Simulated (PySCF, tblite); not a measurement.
# C8H7FO2: infrared bands and NMR shifts

Aim: predict the infrared bands and NMR shifts of C8H7FO2 (`O=C(O)Cc1cccc(F)c1`).

Computed with tblite 0.8.0 and PySCF 2.14.0, with density-fitted response routines of our own, on a single molecule in the gas phase. Atoms are numbered from 0 throughout.

## 1. Starting geometry

18 atoms, charge 0, multiplicity 1; geometry from: GFN2-xTB.

Bonds of the start (Å): O0–C1 1.20, C1–O2 1.34, C1–C3 1.51, C3–C4 1.51, C4–C5 1.39, C5–C6 1.38, C6–C7 1.38, C7–C8 1.38, C8–F9 1.35, C8–C10 1.38, C10–C4 1.39, O2–H11 0.97, C3–H12 1.09, C3–H13 1.09, C5–H14 1.08, C6–H15 1.08, C7–H16 1.08, C10–H17 1.08.

## 2. Infrared spectrum with GFN2-xTB

What the job is given:

```
{"job": {"kind": "ir", "xc": "GFN2-xTB", "basis": "xTB"}, "charge": 0, "multiplicity": 1}
O      2.724622     1.264928     0.464792
C      2.398312     0.146277     0.180442
O      2.788682    -0.925865     0.876959
C      1.479711    -0.237365    -0.959097
C      0.060346    -0.084424    -0.472732
C     -0.751434    -1.193452    -0.277233
C     -2.050175    -1.042477     0.179217
C     -2.555161     0.215672     0.454700
C     -1.729445     1.310222     0.268662
F     -2.206410     2.542129     0.540943
C     -0.432780     1.183297    -0.190106
H      3.341472    -0.663511     1.630076
H      1.677444    -1.268085    -1.248466
H      1.664171     0.437127    -1.795863
H     -0.367707    -2.180868    -0.485075
H     -2.673530    -1.911996     0.321991
H     -3.563283     0.356370     0.809919
H      0.186407     2.058338    -0.310783
```

**Question.** This job is followed by: GIAO PBE0/pcSseg-1 NMR shielding, non-relativistic, gas phase. Predict these results of the whole session: strongest single infrared mode (GFN2-xTB); zero-point energy (GFN2-xTB); ¹³C shifts against TMS (PBE0/pcSseg-1); ¹H shifts against TMS (PBE0/pcSseg-1, means over atoms taken as alike); ¹⁷O shifts against H2O (PBE0/pcSseg-1); ¹⁹F shifts against CFCl3 (PBE0/pcSseg-1).

**Answer**, as computed:

| quantity | value |
| --- | --- |
| strongest single infrared mode (GFN2-xTB) | 1799 cm⁻¹, 451 km/mol |
| zero-point energy (GFN2-xTB) | 82.1 kcal/mol |
| ¹³C shifts against TMS (PBE0/pcSseg-1) | 176.3, 173.3, 143.1, 135.7, 130.1, 122.3, 120.5, 44.6 ppm |
| ¹H shifts against TMS (PBE0/pcSseg-1, means over atoms taken as alike) | 7.80, 7.61, 7.33, 7.29, 5.91, 3.58 ppm |
| ¹⁷O shifts against H2O (PBE0/pcSseg-1) | 432.0, 212.6 ppm |
| ¹⁹F shifts against CFCl3 (PBE0/pcSseg-1) | -114.3 ppm |
| measured, and computed on the same scale | F9 δ -113.5, -114.3 ppm |

No mode is imaginary among the 48: a minimum at this level. The strongest single mode, at 1799 cm⁻¹, moves mainly C1 and O0. Unscaled tight-binding wavenumbers are off by several per cent, some by more. Its intensities can rank the bands wrongly. C1 (carboxylic acid carbon) lies farthest downfield among carbon, at 176.3 ppm; it is a carbonyl in resonance with an O or N lone pair, the region of acids, esters and amides. At PBE0/pcSseg-1: The widest tensor belongs to O0: span 587 ppm, with a paramagnetic part of -498 ppm. The one measured ¹⁹F shift is missed by -0.8 ppm (computed less measured, unscaled). Vibration, temperature and solvent are missing from the calculation, and it holds one conformer, so part of the miss against the measured shifts is not the functional's. NICS(1)zz of -27 ppm above the planar ring from C4 marks a diatropic (aromatic) ring current.

**Sources of the measured values.**

From G. Saielli, R. Bini, A. Bagno, Computational 19F NMR. 2. Organic compounds, RSC Adv. 2014, ESI (exp. from Berger-Braun-Kalinowski 1994 and Everett 1995): ¹⁹F shift of F9 against CFCl3 (phase not stated) -113.5 ppm.

Cost: one of the runs behind this, the PBE0/pcSseg-1 NMR shielding run (18 atoms in its input), took 46 s of wall time on one thread (processor not recorded).
